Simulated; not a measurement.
# SnSe2: a trial structure relaxed, part 2 of 2

Aim: relax SnSe2 from this start, structure listed in a database for this formula (P-3m1, No. 164), and see where it ends.

DFT PBE, scalar-relativistic, plane waves, PAW. Earlier steps stand in the parts before.

## Step 4: Relaxation repeated from the new cell

Input file input.yaml:

```yaml
crystal:
  lattice:
    - [3.871672261, 0.0, 0.0]
    - [-1.9358361305, 3.3529665332, 0.0]
    - [0.0, 0.0, 6.9711076555]
  atoms:
    - { symbol: Sn, position: [0.0, 0.0, 0.0] }
    - { symbol: Se, position: [0.6666666667, 0.3333333333, 0.7712616741] }
    - { symbol: Se, position: [0.3333333333, 0.6666666667, 0.2287383259] }
basis:
  ecutwfc: 420
kpoints:
  mp_grid: { grid: [12, 12, 4] }
hamiltonian:
  xc: pbe
scf:
  occupations: { method: gaussian, width: 0.02 }
output:
  forces: true
  stress: true
  eigenvalues: true
relax:
  adjacent_minimum: "off"
  f_tol: 0.01
  max_steps: 80
  cell: { stress_tol: 0.05 }
```

Launch:

```bash
$ dft run input.yaml --threads 1 --pin off --max-ram 2560MiB --backend cpu --events-out ev --progress --plain --runs-dir out
```

The program printed, cut to the lines that bear on the results:

```text
Warning: RAYON_NUM_THREADS=1 ignored (pool sized by the plan → 1); use --threads N
[...]
Pseudopotentials: kind: paw
Pseudopotential: Sn, paw, valence charge 14, recommended cutoff 420 eV (normal), Sn.paw
Pseudopotential: Se, paw, valence charge 16, recommended cutoff 420 eV (normal), Se.paw
Functional definition: PBE
[...]
Crystal: 3 atoms, lattice volume = 90.496 Å³
Basis set: ecut = 420 eV, 1787 PW (Γ), exchange–correlation on 54×54×96 points (8 copies of the dense FFT grid, shifted against one another)
Bands: 28, of which v1, the nominal top of the filled ones, is band 23 counted from 1 (22 counted from 0)
Symmetry: 12 space group operations
Space group: P-3m1 (ITA 164), of the structure as read, at distance tolerance 4.5e-5 Å
k-points: 69 of 576
[...]
SCF iter   1: F=—  HF=-16963.398094 eV  |F-HF|=—  |Δ(HF+E_count)|=         —  Δρ=1.44e-3  dr2=3.22e-3  ethr=1.77e-3  ⟨swp⟩=6.8  Hψ=8693  notcnv=0
[...]
  atom   1  Sn    -0.00000000     0.00000000     0.00000000
  atom   2  Se     0.00000000    -0.00000000    -0.00097052
  atom   3  Se     0.00000000     0.00000000     0.00097052
[...]
--- Stress (GPa, compression-positive) ---
        0.009712      -0.000000      -0.000000
       -0.000000       0.009712       0.000000
       -0.000000       0.000000       0.021879
  P = ⅓ Tr σ = 0.0138 GPa (0.138 kbar)
--- Band table (eV; the first three rows and the last of 69) ---
[...]
--- Relaxed structure (1 steps of the walk, 1 accepted, 1 SCFs on fresh bases) ---
  F+E_penalty+E_count = -16963.39738001 eV   max|allowed force component| = 9.705e-4 eV/Å   (the final SCF, on the basis selected at the relaxed cell)
  cell:  # Å, volume = 90.4960 Å³
    - [3.871672261026826, 0.0, 0.0]
    - [-1.935836130513413, 3.352966533176768, 0.0]
    - [0.0, 0.0, 6.9711076555]
  atoms:
    - { symbol: Sn, position: [0.0, 0.0, 0.0] }
    - { symbol: Se, position: [0.6666666666666665, 0.33333333333333326, 0.7712616741] }
    - { symbol: Se, position: [0.33333333333333326, 0.6666666666666665, 0.22873832589999998] }
```

Wall time 19 s (1 thread of Intel Xeon Platinum 8488C (Sapphire Rapids), shared host); peak memory 0.49 GiB.

Step by step:

| step | energy from step 1 (eV/cell) | largest force component (eV/Å) | pressure (GPa) | volume (Å³) |
| --- | --- | --- | --- | --- |
| 1 | 0.0000 | 0.0010 | 0.01 | 90.50 |
| 2 | 0.0000 | 0.0010 | 0.01 | 90.50 |

Step 1 is the start. Step 2 repeats the geometry before it on a plane-wave basis chosen anew for that cell, so its energy need not be comparable with the rows above.

|  | before | after | change |
| --- | --- | --- | --- |
| a (Å) | 3.872 | 3.872 | 0.0 % |
| b (Å) | 3.872 | 3.872 | 0.0 % |
| c (Å) | 6.971 | 6.971 | 0.0 % |
| volume (Å³/atom) | 30.17 | 30.17 | 0.0 % |
| shortest distance (Å) | 2.746 | 2.746 | 0.0 % |
| space group (0.01 Å) | P-3m1 | P-3m1 | same |

Forces and stress were held to the start's 12 operations: a distortion of lower symmetry was not tested.

## Step 5: The same system, input altered

Edit input.yaml of step 4 so:

```diff
@@ -10,3 +10,3 @@
 basis:
-  ecutwfc: 420
+  ecutwfc: "400 K"
 kpoints:
@@ -17,10 +17,6 @@
   occupations: { method: gaussian, width: 0.02 }
+  max_iter: 50
 output:
   forces: true
+  eigenvalues: true
   stress: true
-  eigenvalues: true
-relax:
-  adjacent_minimum: "off"
-  f_tol: 0.01
-  max_steps: 80
-  cell: { stress_tol: 0.05 }
```

Launch:

```bash
$ dft run input.yaml --threads 1 --pin off --max-ram 2560MiB --backend cpu --events-out ev --progress --plain --runs-dir out
```

The program printed:

```text
Error: inconsistent input (basis.ecutwfc, kpoints): the smallest per-k basis holds n_pw = 0 plane waves (k-point 1, counted from 0 among those solved) but the deck needs at least 24 band(s) per channel, and no run solves more bands than the smallest per-k basis has plane waves; raise basis.ecutwfc until the smallest per-k basis, which caps the automatic band count, holds at least 24 plane waves
```

Run time: 0.15 s. Hardware: 1 thread of Intel Xeon Platinum 8488C (Sapphire Rapids), shared host; peak memory 0.091 GiB.

## Step 6: Why it ended so

Nothing was computed: the input was turned down at the start. Its message: «inconsistent input (basis.ecutwfc, kpoints): the smallest per-k basis holds n_pw = 0 plane waves (k-point 1, counted from 0 among those solved) but the deck needs at least 24 band(s) per channel ...»

Look at the input: basis.ecutwfc is 400 K. The trouble is the unit typed with the number. At this value the smallest basis holds 0 plane waves, fewer than the 24 bands to be solved.

The cure: set basis.ecutwfc to 420.

## Step 7: Results

The summary covers parts 1 to 2. Changes of volume or cell count from the first structure of part 1.

Formation energies count from the elements, computed with the same settings in runs not shown here.

| quantity | value |
| --- | --- |
| cell | a = 3.872 Å, b = 3.872 Å, c = 6.971 Å, α = 90.00°, β = 90.00°, γ = 120.00° |
| space group | P-3m1 (No. 164) |
| volume | 30.17 Å³/atom |
| gap on the mesh | 0.70 eV |
| formation energy from the elements | -0.342 eV/atom |

What this shows: The space group stayed P-3m1, and from the first guess the volume went from 27.64 to 30.17 Å³/atom. With -0.34 eV/atom it lies under the elements, which doesn't yet make it stable against other compounds of them. Layers here are held mostly by dispersion, which this level lacks, so their spacing and the stiffness across them are unreliable there.

These are semilocal Kohn-Sham gaps, which aren't the measured quantity. Such gaps usually fall short of the measured ones.
